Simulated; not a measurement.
# ZrO2: the cost of one run

Method: DFT LDA, scalar-relativistic, plane waves, PAW.

2 further runs of the same task are left out: 2 set aside as unsound or not needed. Runs told in other sessions of the task aren't counted.

**1. The starting structure**

Symmetry: Pbcn, No. 60, orthorhombic system. Conventional cell: a = 4.703 Å, b = 5.695 Å, c = 5.204 Å, α = 90.00°, β = 90.00°, γ = 90.00°. Sn (site symmetry 2) is surrounded by 6 O at 2.02 to 2.10 Å. Around O (site symmetry 1) lie 3 Sn at 2.02 to 2.10 Å.

Coordinates:

```cif
data_structure
_symmetry_space_group_name_H-M 'Pbcn'
_symmetry_Int_Tables_number 60
_cell_length_a 4.7035
_cell_length_b 5.6952
_cell_length_c 5.2043
_cell_angle_alpha 90.000
_cell_angle_beta 90.000
_cell_angle_gamma 90.000
_cell_volume 139.41
loop_
_atom_site_label
_atom_site_type_symbol
_atom_site_symmetry_multiplicity
_atom_site_Wyckoff_symbol
_atom_site_fract_x
_atom_site_fract_y
_atom_site_fract_z
_atom_site_occupancy
Sn1 Sn 4 c 0.50000 0.66732 0.75000 1
O1 O 8 d 0.73102 0.60491 0.07763 1
```

It goes back to an entry of the Materials Project, which need not be the stable form.

It is the result of an earlier relaxation at this level (volume 11.62 Å³/atom; gap on the mesh: 1.50 eV).

**2. The substitution Sn → Zr**

ZrO2 starts from the relaxed positions of SnO2, with all lengths scaled by 1.082, a guess from tabulated radii.

**3. Quick check of gap, pressure and forces (ZrO2)**

input.yaml reads:

```yaml
crystal:
  lattice:
    - [5.0910405307, 0.0, 0.0]
    - [0.0, 6.1644839884, 0.0]
    - [0.0, 0.0, 5.6331925834]
  atoms:
    - { symbol: Zr, position: [0.5, 0.6673206257, 0.75] }
    - { symbol: Zr, position: [0.0, 0.8326793743, 0.25] }
    - { symbol: Zr, position: [0.5, 0.3326793743, 0.25] }
    - { symbol: Zr, position: [0.0, 0.1673206257, 0.75] }
    - { symbol: O, position: [0.731020714, 0.6049099344, 0.0776301518] }
    - { symbol: O, position: [0.231020714, 0.8950900656, 0.9223698482] }
    - { symbol: O, position: [0.768979286, 0.8950900656, 0.5776301518] }
    - { symbol: O, position: [0.268979286, 0.6049099344, 0.4223698482] }
    - { symbol: O, position: [0.731020714, 0.3950900656, 0.5776301518] }
    - { symbol: O, position: [0.231020714, 0.1049099344, 0.4223698482] }
    - { symbol: O, position: [0.768979286, 0.1049099344, 0.0776301518] }
    - { symbol: O, position: [0.268979286, 0.3950900656, 0.9223698482] }
basis:
  ecutwfc: 420
kpoints:
  mp_grid: { grid: [4, 4, 4] }
hamiltonian:
  xc: lda
scf:
  occupations: { method: gaussian, width: 0.1 }
output:
  forces: true
  stress: true
  eigenvalues: true
```

Launch:

```
$ dft run input.yaml --threads 2 --pin off --max-ram 5120MiB --backend cpu --events-out ev --progress --plain --runs-dir out
```

What time and memory should one allow on 2 threads of Arm Neoverse V2, shared host?

About 7.8 s, with a peak of 0.54 GiB.
